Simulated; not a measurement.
# HfH3: structure and electronic properties, part 3 of 3

Aim: for HfH3, find the equilibrium cell and see whether it has a gap, which orbitals make up the states near it and how charge is shared.

DFT r2SCAN, scalar-relativistic, plane waves, PAW. Earlier steps stand in the parts before.

### 4 Changing settings: mp_grid.grid [14, 14, 18], hubbard.sites [{species: Hf, l: d, u_eff: 8.0}], hubbard.double_counting fll, lower_state_search light

Input file input.yaml:

```yaml
crystal:
  lattice:
    - [4.7250047634, 0.0, 0.0]
    - [-2.3625023817, 4.0919741581, 0.0]
    - [0.0, 0.0, 3.2126013004]
  atoms:
    - { symbol: Hf, position: [0.6666666667, 0.3333333333, 0.25] }
    - { symbol: Hf, position: [0.3333333333, 0.6666666667, 0.75] }
    - { symbol: H, position: [0.3628161374, 0.1814080687, 0.75] }
    - { symbol: H, position: [0.8185919313, 0.1814080687, 0.75] }
    - { symbol: H, position: [0.8185919313, 0.6371838626, 0.75] }
    - { symbol: H, position: [0.6371838626, 0.8185919313, 0.25] }
    - { symbol: H, position: [0.1814080687, 0.8185919313, 0.25] }
    - { symbol: H, position: [0.1814080687, 0.3628161374, 0.25] }
basis:
  ecutwfc: 500
kpoints:
  mp_grid: { grid: [14, 14, 18] }
hamiltonian:
  xc: r2scan
  hubbard: { sites: [{ species: Hf, l: d, u_eff: 8.0 }], double_counting: fll }
scf:
  occupations: { method: gaussian, width: 0.1 }
  lower_state_search: light
output:
  forces: true
  eigenvalues: true
  stress: true
```

Launch:

```sh
> dft run input.yaml --threads 2 --pin off --max-ram 5120MiB --backend cpu --events-out ev --progress --plain --runs-dir out
```

What it wrote (excerpt; [...] marks lines left out):

```text
Warning: RAYON_NUM_THREADS=2 ignored (pool sized by the plan → 2); use --threads N
Hf: projections on atomic orbitals take those of the free atom [Kr 4d10] 4f14 5s2 5p6 5d2 6s2, of charge +0.00 (hamiltonian.pseudopotentials.projection_atoms); the dataset's partial waves leave at most 4.9e-5 of an orbital's norm unspanned inside its sphere
[...]
  atom   5  H     -0.00000000     0.14572201     0.00000000
  atom   6  H      0.12619896     0.07286100     0.00000000
  atom   7  H     -0.12619896     0.07286100     0.00000000
  atom   8  H     -0.00000000    -0.14572201     0.00000000
[...]
--- Stress (GPa, compression-positive) ---
        7.396154      -0.000000       0.000000
       -0.000000       7.396154       0.000000
        0.000000       0.000000      12.512123
  P = ⅓ Tr σ = 9.1015 GPa (91.015 kbar)
--- Band table (eV; the first three rows and the last of 240) ---
[...]
Occupation matrices written to <dir>
```

Wall time 46 s (2 threads of Arm Neoverse V1, shared host); peak memory 1.3 GiB.

```csv
run,ending,energy change,pressure (GPa),gap (eV),force (eV/Å),cycles,time
step 3,converged,0,0.0,0.00,0.00,-,96 s
variant,converged,+2.11 eV/atom (U changed: no physical gain or loss),9.1,0.00,0.15,10,46 s
```

The U term adds an energy of its own, so the shift says nothing about which run is better.

### 5 Bands, states and charges

Input file input.yaml:

```yaml
crystal:
  lattice:
    - [4.7250047634, 0.0, 0.0]
    - [-2.3625023817, 4.0919741581, 0.0]
    - [0.0, 0.0, 3.2126013004]
  atoms:
    - { symbol: Hf, position: [0.6666666667, 0.3333333333, 0.25] }
    - { symbol: Hf, position: [0.3333333333, 0.6666666667, 0.75] }
    - { symbol: H, position: [0.3628161374, 0.1814080687, 0.75] }
    - { symbol: H, position: [0.8185919313, 0.1814080687, 0.75] }
    - { symbol: H, position: [0.8185919313, 0.6371838626, 0.75] }
    - { symbol: H, position: [0.6371838626, 0.8185919313, 0.25] }
    - { symbol: H, position: [0.1814080687, 0.8185919313, 0.25] }
    - { symbol: H, position: [0.1814080687, 0.3628161374, 0.25] }
basis:
  ecutwfc: 500
kpoints:
  mp_grid: { grid: [9, 9, 12] }
  band_path:
    path:
      - [[0.0, 0.0, 0.0], [0.5, 0.0, 0.0], [0.33333333, 0.33333333, 0.0], [0.0, 0.0, 0.0], [0.0, 0.0, 0.5], [0.5, 0.0, 0.5], [0.33333333, 0.33333333, 0.5], [0.0, 0.0, 0.5]]
      - [[0.5, 0.0, 0.5], [0.5, 0.0, 0.0]]
      - [[0.33333333, 0.33333333, 0.5], [0.33333333, 0.33333333, 0.0]]
    npoints: 14
hamiltonian:
  xc: r2scan
scf:
  occupations: { method: gaussian, width: 0.1 }
  n_extra_bands: 20
output:
  forces: true
  stress: true
  eigenvalues: true
  populations: true
  dos: { projected: true, de: 0.02, nscf_kmesh: { grid: [14, 14, 18] } }
  bader: true
  write_density: true
  write_potential: true
  elf: true
  volumetric_format: npy
```

Launch:

```sh
> dft run input.yaml --threads 2 --pin off --max-ram 5120MiB --backend cpu --events-out ev --progress --plain --runs-dir out
```

What it wrote:

```text
Warning: RAYON_NUM_THREADS=2 ignored (pool sized by the plan → 2); use --threads N
scf.n_extra_bands = 20 over 29 filled bands (N_el = 58.0): the run solves 49 bands
[... 10 set-up lines as earlier in the session ...]
Crystal: 8 atoms, lattice volume = 62.114 Å³
Basis set: ecut = 500 eV, 1601 PW (Γ), exchange–correlation on 144×144×96 points (64 copies of the dense FFT grid, shifted against one another)
Bands: 49, of which v1, the nominal top of the filled ones, is band 29 counted from 1 (28 counted from 0)
[... 2 set-up lines as earlier in the session ...]
k-points: 84 of 972
[... 9 set-up lines as earlier in the session ...]
SCF iter   1: F=—  HF=-31563.711969 eV  |F-HF|=—  |Δ(HF+E_count)|=         —  Δρ=8.62e-3  dr2=3.23e-2  dr2_τ=7.01e-2  ethr=1.77e-3  ⟨swp⟩=5.1  Hψ=15222  notcnv=0  defer=422
preconditioner: auto → LDOS  [metal: Δε(μ)=0.104 eV  Ē_g=24.421 eV  σ=0.100 eV  W_gap=0.44  n_scr=26 (ndim 8)  ℏωp=34.6 eV  f_vac=0.030  D(μ)=1.78/eV (n_scr^D=8)  β→1.0]
SCF iter   2: F=—  HF=-31563.836917 eV  |F-HF|=—  |Δ(HF+E_count)|=   1.25e-1  Δρ=1.05e-2  dr2=5.50e-2  dr2_τ=1.13e-2  ethr=5.56e-5  ⟨swp⟩=3.6  Hψ=9404  notcnv=0  defer=1097
SCF iter   3: F=—  HF=-31563.753125 eV  |F-HF|=—  |Δ(HF+E_count)|=   8.38e-2  Δρ=1.75e-3  dr2=1.29e-3  dr2_τ=2.44e-5  ethr=5.56e-5  ⟨swp⟩=2.0  Hψ=6396  notcnv=0  defer=1097
SCF iter   4: F=—  HF=-31563.753316 eV  |F-HF|=—  |Δ(HF+E_count)|=   1.91e-4  Δρ=4.01e-4  dr2=4.54e-5  dr2_τ=1.39e-5  ethr=2.23e-6  ⟨swp⟩=2.0  Hψ=5330  notcnv=0  defer=1097
SCF iter   5: F=—  HF=-31563.753309 eV  |F-HF|=—  |Δ(HF+E_count)|=   6.55e-6  Δρ=9.92e-5  dr2=3.46e-6  dr2_τ=1.00e-7  ethr=7.82e-8  ⟨swp⟩=2.0  Hψ=5475  notcnv=0  defer=1097
SCF iter   6: F=-31563.753308 eV  HF=-31563.753308 eV  |F-HF|=1.52e-8  |Δ(HF+E_count)|=   9.92e-7  Δρ=1.36e-5  dr2=8.86e-8  dr2_τ=7.74e-9  ethr=1.72e-10  ⟨swp⟩=13.7  Hψ=32991  notcnv=0
SCF 1 converged in 6 iterations: F = -31563.753308 eV  dr2 = 8.86e-8
NSCF: frozen V_eff on 129 k-points
NSCF: frozen V_eff on 240 k-points
SCF converged after 6 iterations
Free energy (F): -31563.753308 eV
Harris-Foulkes:  -31563.753308 eV  (|F-HF|=1.52e-8)
Internal energy: -31563.744494 eV  (E = F + TS)
E sigma→0 (E₀):  -31563.748901 eV
Entropy (-TS):   -0.008815 eV (-1.102 meV/atom)
Fermi energy:    15.721855 eV
--- Per-component energies (eV) ---
  E_band       = -174.303368
  E_kinetic    = 932.776739
  E_local      = -12142.399873  (includes V_loc(G=0)·N_el)
  E_nonlocal   = -2489.079955
  E_hartree    = 5657.723468
  E_xc         = -622.954431
  E_vxc        = -665.249517  (∫ρ·V_xc dr)
  E_paw        = -13905.988796  (= ΣΔE_a)
  E_vpaw       = 2841.882387  (= ΣTr[D̂ρ^β])
  E_aug_tail   = -0.002836  (compensation charges beyond the density's cutoff)
  E_vtau       = 32.342209  (kinetic-family band-sum trace: ∫τ·v_τ [+ j·A + Jᵃ·Aᵃ] dr)
  E_ewald      = -8994.461855
  E_core_change = 0.643044  (= ΣΔE_core)
  E_smearing   = -0.008815  (= −TS)
  E_closure    = -0.000000  (closes the sum)
  Σ components = -31563.753308   (vs F -31563.753308, Δ=0.00e0)
--- Forces (eV/Å), atoms counted from 1 ---
  atom   1  Hf     0.00000000    -0.00000000     0.00000000
  atom   2  Hf    -0.00000000     0.00000000    -0.00000000
  atom   3  H     -0.00004632    -0.00002674    -0.00000000
  atom   4  H      0.00004632    -0.00002674     0.00000000
  atom   5  H      0.00000000     0.00005348     0.00000000
  atom   6  H      0.00004632     0.00002674     0.00000000
  atom   7  H     -0.00004632     0.00002674    -0.00000000
  atom   8  H      0.00000000    -0.00005348    -0.00000000
  max |Σ_I F_I| component: 9.10e-18 eV/Å
--- Stress (GPa, compression-positive) ---
       -0.001827       0.000000       0.000000
       -0.000000      -0.001827      -0.000000
        0.000000      -0.000000      -0.005852
  P = ⅓ Tr σ = -0.0032 GPa (-0.032 kbar)
--- Band table (eV; the first three rows and the last of 84) ---
  k-point 0: bands = ["-48.7608", "-48.6920", "-17.0156", "-17.0156", "-16.7298", "-16.5998", "-16.5998", "-16.4886", "2.7875", "2.7875", "2.8297", "2.8297", "2.8384", "2.8403", "2.8471", "2.8471", "2.8521", "2.8602", "2.8602", "2.8709", "2.8823", "2.8896", "3.7348", "8.4810", "9.5270", "9.5270", "12.5087", "12.5087", "15.3579", "16.8628", "16.8628", "18.5148", "18.5148", "19.4525", "19.4525", "21.5279", "23.3095", "23.4556", "23.4556", "23.5330", "24.6184", "25.5275", "25.5275", "27.0321", "27.0321", "30.1468", "33.4734", "33.4734", "35.1855"]
  k-point 1: bands = ["-48.7582", "-48.6918", "-17.0047", "-17.0047", "-16.7580", "-16.6027", "-16.6027", "-16.5263", "2.7912", "2.7912", "2.8318", "2.8318", "2.8393", "2.8414", "2.8464", "2.8464", "2.8490", "2.8593", "2.8593", "2.8709", "2.8816", "2.8857", "3.8902", "8.6060", "9.4932", "9.4932", "12.2659", "12.2659", "15.5458", "16.8785", "16.8785", "18.5194", "18.5194", "19.8892", "19.8892", "21.5935", "22.0112", "23.3172", "23.4245", "23.4245", "25.1029", "25.1029", "26.3402", "27.2234", "27.2234", "30.2505", "33.9759", "33.9759", "34.3774"]
  k-point 2: bands = ["-48.7512", "-48.6915", "-16.9734", "-16.9734", "-16.8335", "-16.6291", "-16.6123", "-16.6123", "2.8018", "2.8018", "2.8371", "2.8371", "2.8415", "2.8417", "2.8440", "2.8444", "2.8444", "2.8570", "2.8570", "2.8708", "2.8755", "2.8797", "4.3396", "8.9150", "9.4046", "9.4046", "11.6750", "11.6750", "16.1051", "16.9641", "16.9641", "18.6627", "18.6627", "20.4345", "20.9170", "20.9170", "21.7832", "23.2542", "23.2542", "23.3086", "24.0897", "24.0897", "27.7720", "27.7720", "28.3299", "30.5616", "32.2764", "33.3495", "35.2333"]
  k-point 83: bands = ["-48.7061", "-48.7061", "-17.2130", "-17.2130", "-16.7578", "-16.7578", "-16.6163", "-16.6163", "2.8128", "2.8128", "2.8271", "2.8271", "2.8321", "2.8321", "2.8560", "2.8560", "2.8589", "2.8589", "2.8593", "2.8593", "2.8823", "2.8823", "9.0871", "9.0871", "9.2456", "9.2456", "9.7235", "9.7235", "15.6547", "15.6547", "17.7258", "17.7258", "18.5482", "18.5482", "21.3757", "21.3757", "22.7624", "22.7624", "23.0422", "23.0422", "26.8331", "26.8331", "27.9314", "27.9314", "30.5122", "30.5122", "31.1908", "31.1908", "33.9802"]
--- Löwdin populations: 8 sites ---
  site symbol       q [e]
     0     Hf     25.5800
     1     Hf     25.5800
     2      H      1.1189
     3      H      1.1189
     4      H      1.1189
     5      H      1.1189
     6      H      1.1189
     7      H      1.1189
  spilling = 0.002182 (of n_electrons = 58.000000)
--- Bader charges: 8 sites ---
  site symbol  charge [e]  shift [e]
     0     Hf      1.7684     0.0002
     1     Hf      1.7684     0.0002
     2      H     -0.5895     0.0001
     3      H     -0.5895     0.0001
     4      H     -0.5895     0.0001
     5      H     -0.5895     0.0001
     6      H     -0.5895     0.0001
     7      H     -0.5895     0.0001
  estimated error of the sums over rays = 1.4e-4 e
```

It took 70 s on 2 threads of Arm Neoverse V1, shared host; peak memory 0.82 GiB.

Per atom:

```csv
atom,Löwdin electrons,Bader charge (e),Bader volume (Å³)
Hf1,25.58,+1.77,12.4
Hf2,25.58,+1.77,12.4
H3,1.12,-0.59,6.2
H4,1.12,-0.59,6.2
H5,1.12,-0.59,6.2
H6,1.12,-0.59,6.2
H7,1.12,-0.59,6.2
H8,1.12,-0.59,6.2
```

From bands.tsv, the levels nearest the Fermi level at the path's corners, in eV from the Fermi level:

```
point  band 26  band 27  band 28  band 29  band 30  band 31  band 32  band 33
    Γ    -6.20    -3.21    -3.21    -0.36     1.14     1.14     2.79     2.79
    M    -5.32    -2.27    -2.09    -0.89    -0.73     0.62     1.01     2.42
    K    -4.17    -4.17    -1.08    -0.38     0.25     0.27     0.27     2.06
    Γ    -6.20    -3.21    -3.21    -0.36     1.14     1.14     2.79     2.79
    A    -6.28    -6.28    -6.28     3.33     3.33     3.33     3.33     5.23
    L    -6.20    -5.70    -5.70    -0.09    -0.09     1.04     1.04     4.58
    H    -6.48    -6.00    -6.00    -0.07    -0.07     2.00     2.00     2.83
    A    -6.28    -6.28    -6.28     3.33     3.33     3.33     3.33     5.23
    L    -6.20    -5.70    -5.70    -0.09    -0.09     1.04     1.04     4.58
    M    -5.32    -2.27    -2.09    -0.89    -0.73     0.62     1.01     2.42
    H    -6.48    -6.00    -6.00    -0.07    -0.07     2.00     2.00     2.83
    K    -4.17    -4.17    -1.08    -0.38     0.25     0.27     0.27     2.06
```

States per cell in windows of 1 eV, from dos.tsv and pdos.tsv (zero at the Fermi level):

```csv
from,to,total,Hf 6s,Hf 5d,H 1s
-8,-7,2.01,0.13,0.76,1.05
-7,-6,2.91,0.04,1.22,1.56
-6,-5,2.52,0.01,1.10,1.35
-5,-4,0.96,0.01,0.48,0.46
-4,-3,1.02,0.01,0.42,0.55
-3,-2,0.36,0.01,0.15,0.19
-2,-1,0.41,0.01,0.33,0.06
-1,0,1.68,0.06,1.50,0.08
0,1,2.12,0.06,1.85,0.15
1,2,2.36,0.05,2.00,0.22
2,3,2.35,0.03,1.86,0.34
3,4,2.37,0.11,1.80,0.30
4,5,2.87,0.26,1.74,0.57
5,6,2.97,0.43,1.34,0.77
```

A further 46 or so states lie below the table's range.

Density in a lattice plane of the grid's cell (edges 4.73 and 4.73 Å, at 0.250 of the third edge), which holds Hf and H.

Ten even steps from ' ' (0.03 e/Å³) to '@' (32.33 e/Å³):
```
                                                
                                                
                                                
                                                
                                                
                                                
                                                
                                                
                                                
                                  ......        
                              ..::----::..      
                            ::==**##++--..      
                          ..==##@@@@++::        
                        ..--**@@@@**--..        
                        ..--++**++--..          
                        ..::::::::..            
                            ..                  
                                                
                                                
                                                
```
Columns run along the first of these edges and rows up along the second, over one cell in 24 and 20 even steps from the bottom left corner. Atoms in the plane (fractional): Hf at (0.67, 0.33), H at (0.64, 0.82), H at (0.18, 0.82), H at (0.18, 0.36).

ELF in the same plane.

Ten even steps from '0' (0.02) to '9' (1.00):
```
003689987643356899986200
037999998644578999996200
279999997534699999984100
589999985335899999962001
699999852125899999620002
689997521125899985200013
577764211125677642000002
355432222234554211111111
234444554444321123443211
234678887643212367776311
247899998642125788887421
368999998521257888887411
589999996212578877886311
699999973113788778874102
699999631015788888751013
578875200024778776410012
244421000013566543100001
011000000011233211000000
000001222111111112221000
000135665432223456653100
```
Columns run along the first of these edges and rows up along the second, over one cell in 24 and 20 even steps from the bottom left corner. Atoms in the plane (fractional): Hf at (0.67, 0.33), H at (0.64, 0.82), H at (0.18, 0.82), H at (0.18, 0.36).

Both are smooth fields of the valence electrons: close to the nuclei they are not physical.

The highest ELF values outside the cores: 1.00 at H.

### 6 What came out

What follows sums up all 3 parts. Changes of volume or cell count from the first structure of part 1.

| quantity | value |
| --- | --- |
| relaxed cell | a = 4.725 Å, b = 4.725 Å, c = 3.213 Å, α = 90.00°, β = 90.00°, γ = 120.00° |
| space group (0.01 Å) | P6_3/mmc (No. 194) |
| volume | 7.76 Å³/atom |
| formation energy (elements from runs with the same settings, not shown) | -0.24 eV/atom |
| gap | none (metal) |
| states at the Fermi level | 2.54 per eV per cell |
| Bader charges | Hf +1.77, H -0.59 e |
| step 4, run with mp_grid.grid [14, 14, 18], hubbard.sites [{species: Hf, l: d, u_eff: 8.0}], hubbard.double_counting fll, lower_state_search light (against step 3) | +2.11 eV/atom; the pressure goes from 0.0 to 9.1 GPa; the largest force goes from 0.00 to 0.15 eV/Å |

In words: Relaxation lowered the volume by 0.7 %. It comes out metallic. Of the projected weight within 0.25 eV of the Fermi level, the largest part is Hf 5d (91 %). Charge transfer between the atoms is strong (Bader charges up to 1.8 e). These runs have no spin-orbit coupling; with Hf it would split and shift bands.
